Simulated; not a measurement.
**MgO2: energy and stress against strain**

This session takes MgO2 and sets out to see how energy and stress answer to the strain pattern (1, -1, 0, 0, 0, 0).

Computed with an electronic-structure code (DFT PBEsol, scalar-relativistic, plane waves, PAW, unless a step's input says otherwise).

### 1 The system as given

It takes space group R-3m (No. 166, trigonal). The conventional cell has a = 3.210 Å, b = 3.210 Å, c = 10.482 Å, α = 90.00°, β = 90.00°, γ = 120.00°. Mg (site symmetry -3m) has 6 O at 2.11 Å as nearest neighbours. Around O (site symmetry 3m) lie 1 O at 1.49 Å and 3 Mg at 2.11 Å.

As a file:

```
CELL_PARAMETERS angstrom
1.60476 0.92651 3.49398
-1.60476 0.92651 3.49398
0.00000 -1.85302 3.49398
ATOMIC_POSITIONS crystal
Mg 0.00000 0.00000 0.00000
O 0.42879 0.42879 0.42879
O 0.57121 0.57121 0.57121
```

The structure comes from the Materials Project (structure only).

### 2 A first look at the start

File input.yaml:

```yaml
crystal:
  lattice:
    - [1.604761016, 0.9265092046, 3.4939788749]
    - [-1.604761016, 0.9265092046, 3.4939788749]
    - [0.0, -1.8530184092, 3.4939788749]
  atoms:
    - { symbol: Mg, position: [0.0, 0.0, 0.0] }
    - { symbol: O, position: [0.428786, 0.428786, 0.428786] }
    - { symbol: O, position: [0.571214, 0.571214, 0.571214] }
basis:
  ecutwfc: 420
kpoints:
  mp_grid: { grid: [6, 6, 6] }
hamiltonian:
  xc: pbesol
scf:
  occupations: { method: gaussian, width: 0.1 }
output:
  forces: true
  stress: true
  eigenvalues: true
```

On the command line:

```sh
$ dft run input.yaml --threads 1 --pin off --max-ram 2560MiB --backend cpu --events-out ev --progress --plain --runs-dir out
```

Standard output (excerpt; [...] marks lines left out):

```text
[...]
SCF converged after 6 iterations
Free energy (F): -3033.642019 eV
[...]
E sigma→0 (E₀):  -3033.642019 eV
Fermi energy:    7.426727 eV
[...]
--- Forces (eV/Å), atoms counted from 1 ---
  atom   1  Mg     0.00000000     0.00000000    -0.00000000
  atom   2  O      0.00000000     0.00000000     0.30429199
  atom   3  O      0.00000000    -0.00000000    -0.30429199
[...]
--- Stress (GPa, compression-positive) ---
       -3.741693       0.000000       0.000000
        0.000000      -3.741693       0.000000
       -0.000000       0.000000      -7.001157
  P = ⅓ Tr σ = -4.8282 GPa (-48.282 kbar)
--- Band table (eV; the first three rows and the last of 32) ---
  k-point 0: bands = ["-66.8017", "-33.7635", "-33.7340", "-33.7340", "-14.9299", "-8.1665", "-1.3947", "2.9819", "2.9819", "5.5001", "5.5001", "10.7850", "11.1120", "18.2906", "20.1092"]
[...]
```

Wall time 0.4 s (1 thread of AMD EPYC 9R45 (Zen 5), shared host); peak memory 0.34 GiB.

No relaxation comes first: the listed cell is the starting point.

### 3 The reference: the undisturbed cell on the scan's mesh

Changes to input.yaml since step 2:

```diff
@@ -12,3 +12,3 @@
 kpoints:
-  mp_grid: { grid: [6, 6, 6] }
+  mp_grid: { grid: [12, 12, 12] }
 hamiltonian:
@@ -16,3 +16,3 @@
 scf:
-  occupations: { method: gaussian, width: 0.1 }
+  occupations: { method: methfessel_paxton, width: 0.2 }
 output:
```

On the command line:

```sh
$ dft run input.yaml --threads 1 --pin off --max-ram 2560MiB --backend cpu --events-out ev --progress --plain --runs-dir out
```

Standard output (excerpt; [...] marks lines left out):

```text
Warning: RAYON_NUM_THREADS=1 ignored (pool sized by the plan → 1); use --threads N
[...]
Pseudopotentials: kind: paw
Pseudopotential: Mg, paw, valence charge 10, recommended cutoff 420 eV (normal), Mg.paw
Pseudopotential: O, paw, valence charge 6, recommended cutoff 420 eV (normal), O.paw
Functional definition: PBEsol
[...]
Crystal: 3 atoms, lattice volume = 31.170 Å³
Basis set: ecut = 420 eV, 617 PW (Γ), exchange–correlation on 54×54×54 points (8 copies of the dense FFT grid, shifted against one another)
Bands: 15, of which v1, the nominal top of the filled ones, is band 11 counted from 1 (10 counted from 0)
Symmetry: 12 space group operations
Space group: R-3m (ITA 166), of the structure as read, at distance tolerance 3.1e-5 Å
k-points: 189 of 1728
[...]
SCF iter   1: F=—  HF=-3033.656516 eV  |F-HF|=—  |Δ(HF+E_count)|=         —  Δρ=1.34e-2  dr2=4.97e-2  ethr=1.77e-3  ⟨swp⟩=5.2  Hψ=13468  notcnv=0
[...]
Free energy (F): -3033.642191 eV
[...]
E sigma→0 (E₀):  -3033.642191 eV
Fermi energy:    7.445085 eV
Step filling:    the computed levels leave a gap of 2.2332 eV = 11.2 smearing widths at the electron count; against every level under it full and every level over it empty, smearing changes F+E_penalty+E_count by +5.43e-15 meV and its σ→0 estimate by -8.19e-14 meV
[...]
--- Forces (eV/Å), atoms counted from 1 ---
  atom   1  Mg    -0.00000000     0.00000000     0.00000000
  atom   2  O      0.00000000     0.00000000     0.30404881
  atom   3  O      0.00000000    -0.00000000    -0.30404881
[...]
--- Stress (GPa, compression-positive) ---
       -3.745520       0.000000      -0.000000
        0.000000      -3.745520       0.000000
        0.000000       0.000000      -7.002980
  P = ⅓ Tr σ = -4.8313 GPa (-48.313 kbar)
--- Band table (eV; the first three rows and the last of 189) ---
  k-point 0: bands = ["-66.8017", "-33.7635", "-33.7340", "-33.7340", "-14.9299", "-8.1666", "-1.3947", "2.9818", "2.9818", "5.5000", "5.5000", "10.7849", "11.1120", "18.2905", "20.1091"]
[...]
```

Run time: 1.5 s. Hardware: 1 thread of AMD EPYC 9R45 (Zen 5), shared host; peak memory 0.41 GiB.

Reference values: F = -3033.6422 eV; pressure -4.83 GPa; largest force 0.304 eV/Å; gap on the mesh 2.23 eV.

### 4 Setting up energy and stress against strain

The cell is strained by ε times the Voigt pattern (1, -1, 0, 0, 0, 0) (xx, yy, zz, yz, xz, xy; engineering shear), with fractional coordinates fixed (clamped ions). The stress on the pattern is the sum of the stress components weighted by it, tension positive.

### 5 ε = -0.1500

Changes to input.yaml since step 3:

```diff
@@ -2,5 +2,5 @@
   lattice:
-    - [1.604761016, 0.9265092046, 3.4939788749]
-    - [-1.604761016, 0.9265092046, 3.4939788749]
-    - [0.0, -1.8530184092, 3.4939788749]
+    - [1.3640468636, 1.0654855853, 3.4939788749]
+    - [-1.3640468636, 1.0654855853, 3.4939788749]
+    - [0.0, -2.1309711705, 3.4939788749]
   atoms:
```

On the command line:

```sh
$ dft run input.yaml --threads 1 --pin off --max-ram 2560MiB --backend cpu --events-out ev --progress --plain --runs-dir out
```

Standard output (excerpt; [...] marks lines left out):

```text
Warning: RAYON_NUM_THREADS=1 ignored (pool sized by the plan → 1); use --threads N
[...]
[... 4 set-up lines as earlier in the session ...]
[...]
Crystal: 3 atoms, lattice volume = 30.468 Å³
Basis set: ecut = 420 eV, 607 PW (Γ), exchange–correlation on 54×54×60 points (8 copies of the dense FFT grid, shifted against one another)
Bands: 15, of which v1, the nominal top of the filled ones, is band 11 counted from 1 (10 counted from 0)
Symmetry: 4 space group operations
Space group: C2/m (ITA 12), of the structure as read, at distance tolerance 3.1e-5 Å
k-points: 476 of 1728
[...]
SCF iter   1: F=—  HF=-3032.921371 eV  |F-HF|=—  |Δ(HF+E_count)|=         —  Δρ=1.27e-2  dr2=3.99e-2  ethr=1.77e-3  ⟨swp⟩=5.3  Hψ=35260  notcnv=0
[...]
Free energy (F): -3032.909906 eV
[...]
E sigma→0 (E₀):  -3032.909906 eV
Entropy (-TS):   0.000000 eV (0.000 meV/atom)
Fermi energy:    8.071828 eV
Step filling:    the computed levels leave a gap of 1.4129 eV = 7.1 smearing widths at the electron count; against every level under it full and every level over it empty, smearing changes F+E_penalty+E_count by +5.96e-7 meV and its σ→0 estimate by -3.46e-6 meV
[...]
--- Forces (eV/Å), atoms counted from 1 ---
  atom   1  Mg     0.00000000    -0.00000000     0.00000000
  atom   2  O      0.00000000    -0.74074678     0.59266996
  atom   3  O      0.00000000     0.74074678    -0.59266996
[...]
--- Stress (GPa, compression-positive) ---
       32.872324      -0.000000       0.000000
       -0.000000     -20.651379       1.361399
        0.000000       1.361406      -4.598084
  P = ⅓ Tr σ = 2.5410 GPa (25.410 kbar)
--- Band table (eV; the first three rows and the last of 476) ---
  k-point 0: bands = ["-66.6448", "-33.6399", "-33.5866", "-33.5147", "-14.6757", "-7.9513", "-1.1458", "2.7941", "4.1958", "5.2739", "6.6983", "10.5584", "11.2618", "17.4938", "19.7363"]
[...]
```

It took 3.5 s on 1 thread of AMD EPYC 9R45 (Zen 5), shared host; peak memory 0.51 GiB.

### 6 ε = 0.1125

Changes to input.yaml since step 5:

```diff
@@ -2,5 +2,5 @@
   lattice:
-    - [1.3640468636, 1.0654855853, 3.4939788749]
-    - [-1.3640468636, 1.0654855853, 3.4939788749]
-    - [0.0, -2.1309711705, 3.4939788749]
+    - [1.7852966303, 0.8222769191, 3.4939788749]
+    - [-1.7852966303, 0.8222769191, 3.4939788749]
+    - [0.0, -1.6445538381, 3.4939788749]
   atoms:
```

On the command line:

```sh
$ dft run input.yaml --threads 1 --pin off --max-ram 2560MiB --backend cpu --events-out ev --progress --plain --runs-dir out
```

Standard output (excerpt; [...] marks lines left out):

```text
[...]
SCF converged after 6 iterations
Stability not checked: this state was not tested for a lower state beside it, because cold or Methfessel-Paxton smearing, or corrected tetrahedra, fill the levels in a way that the test cannot read (fill_not_monotonic; see scf.lower_state_search)
Free energy (F): -3033.287001 eV
[...]
E sigma→0 (E₀):  -3033.287001 eV
Fermi energy:    7.693470 eV
Step filling:    the computed levels leave a gap of 1.9556 eV = 9.8 smearing widths at the electron count; against every level under it full and every level over it empty, smearing changes F+E_penalty+E_count by +3.20e-12 meV and its σ→0 estimate by -3.67e-11 meV
[...]
--- Forces (eV/Å), atoms counted from 1 ---
  atom   1  Mg     0.00000000     0.00000000     0.00000000
  atom   2  O      0.00000000     1.13393845     0.65590372
  atom   3  O      0.00000000    -1.13393845    -0.65590372
[...]
--- Stress (GPa, compression-positive) ---
      -14.647200       0.000000       0.000000
        0.000000      17.690069       6.189931
        0.000000       6.189929      -3.684263
  P = ⅓ Tr σ = -0.2138 GPa (-2.138 kbar)
--- Band table (eV; the first three rows and the last of 476) ---
  k-point 0: bands = ["-66.6661", "-33.6584", "-33.5844", "-33.5837", "-14.8090", "-8.0548", "-1.2893", "3.0197", "3.3783", "5.5304", "5.8886", "10.8090", "11.2248", "18.2140", "19.6591"]
[...]
```

Wall time 3.7 s (1 thread of AMD EPYC 9R45 (Zen 5), shared host); peak memory 0.5 GiB.

### 7 ε = -0.0750

Changes to input.yaml since step 6:

```diff
@@ -2,5 +2,5 @@
   lattice:
-    - [1.7852966303, 0.8222769191, 3.4939788749]
-    - [-1.7852966303, 0.8222769191, 3.4939788749]
-    - [0.0, -1.6445538381, 3.4939788749]
+    - [1.4844039398, 0.9959973949, 3.4939788749]
+    - [-1.4844039398, 0.9959973949, 3.4939788749]
+    - [0.0, -1.9919947899, 3.4939788749]
   atoms:
```

On the command line:

```sh
$ dft run input.yaml --threads 1 --pin off --max-ram 2560MiB --backend cpu --events-out ev --progress --plain --runs-dir out
```

Standard output (excerpt; [...] marks lines left out):

```text
[...]
SCF converged after 6 iterations
Stability not checked: this state was not tested for a lower state beside it, because cold or Methfessel-Paxton smearing, or corrected tetrahedra, fill the levels in a way that the test cannot read (fill_not_monotonic; see scf.lower_state_search)
Free energy (F): -3033.473745 eV
[...]
E sigma→0 (E₀):  -3033.473745 eV
Fermi energy:    7.628278 eV
Step filling:    the computed levels leave a gap of 1.9616 eV = 9.8 smearing widths at the electron count; against every level under it full and every level over it empty, smearing changes F+E_penalty+E_count by +4.57e-12 meV and its σ→0 estimate by -5.25e-11 meV
[...]
--- Forces (eV/Å), atoms counted from 1 ---
  atom   1  Mg     0.00000000     0.00000000     0.00000000
  atom   2  O      0.00000000    -0.44065735     0.39379452
  atom   3  O      0.00000000     0.44065735    -0.39379452
[...]
--- Stress (GPa, compression-positive) ---
       10.590887       0.000000       0.000000
        0.000000     -13.454845      -0.013194
        0.000000      -0.013191      -6.215552
  P = ⅓ Tr σ = -3.0265 GPa (-30.265 kbar)
--- Band table (eV; the first three rows and the last of 476) ---
  k-point 0: bands = ["-66.7558", "-33.7327", "-33.6968", "-33.6618", "-14.8687", "-8.1146", "-1.3373", "2.8239", "3.3768", "5.3305", "5.8920", "10.7427", "11.1525", "18.0666", "19.8852"]
[...]
```

It took 3.6 s on 1 thread of AMD EPYC 9R45 (Zen 5), shared host; peak memory 0.51 GiB.

### 8 At ε = 0.0375

Changes to input.yaml since step 7:

```diff
@@ -2,5 +2,5 @@
   lattice:
-    - [1.4844039398, 0.9959973949, 3.4939788749]
-    - [-1.4844039398, 0.9959973949, 3.4939788749]
-    - [0.0, -1.9919947899, 3.4939788749]
+    - [1.6649395541, 0.8917651094, 3.4939788749]
+    - [-1.6649395541, 0.8917651094, 3.4939788749]
+    - [0.0, -1.7835302188, 3.4939788749]
   atoms:
```

On the command line:

```sh
$ dft run input.yaml --threads 1 --pin off --max-ram 2560MiB --backend cpu --events-out ev --progress --plain --runs-dir out
```

Standard output (excerpt; [...] marks lines left out):

```text
Warning: RAYON_NUM_THREADS=1 ignored (pool sized by the plan → 1); use --threads N
[...]
[... 4 set-up lines as earlier in the session ...]
[...]
Crystal: 3 atoms, lattice volume = 31.126 Å³
Basis set: ecut = 420 eV, 627 PW (Γ), exchange–correlation on 54×54×54 points (8 copies of the dense FFT grid, shifted against one another)
Bands: 15, of which v1, the nominal top of the filled ones, is band 11 counted from 1 (10 counted from 0)
[... 2 set-up lines as earlier in the session ...]
k-points: 476 of 1728
[...]
SCF iter   1: F=—  HF=-3033.616720 eV  |F-HF|=—  |Δ(HF+E_count)|=         —  Δρ=1.34e-2  dr2=4.93e-2  ethr=1.77e-3  ⟨swp⟩=5.2  Hψ=33767  notcnv=0
[...]
Free energy (F): -3033.602534 eV
[...]
E sigma→0 (E₀):  -3033.602534 eV
Fermi energy:    7.489212 eV
Step filling:    the computed levels leave a gap of 2.1456 eV = 10.7 smearing widths at the electron count; against every level under it full and every level over it empty, smearing changes F+E_penalty+E_count by +2.97e-14 meV and its σ→0 estimate by -4.15e-13 meV
[...]
--- Forces (eV/Å), atoms counted from 1 ---
  atom   1  Mg     0.00000000     0.00000000     0.00000000
  atom   2  O      0.00000000     0.29862172     0.33522076
  atom   3  O      0.00000000    -0.29862172    -0.33522076
[...]
--- Stress (GPa, compression-positive) ---
       -8.699975       0.000000       0.000000
        0.000000       2.352693       0.965851
        0.000000       0.965852      -6.716365
  P = ⅓ Tr σ = -4.3545 GPa (-43.545 kbar)
--- Band table (eV; the first three rows and the last of 476) ---
  k-point 0: bands = ["-66.7880", "-33.7561", "-33.7188", "-33.7156", "-14.9158", "-8.1542", "-1.3822", "2.9181", "3.0978", "5.4326", "5.6143", "10.7824", "11.1233", "18.2633", "20.1089"]
[...]
```

Run time: 3.7 s. Hardware: 1 thread of AMD EPYC 9R45 (Zen 5), shared host; peak memory 0.51 GiB.

(Continued in part 2 of 2.)
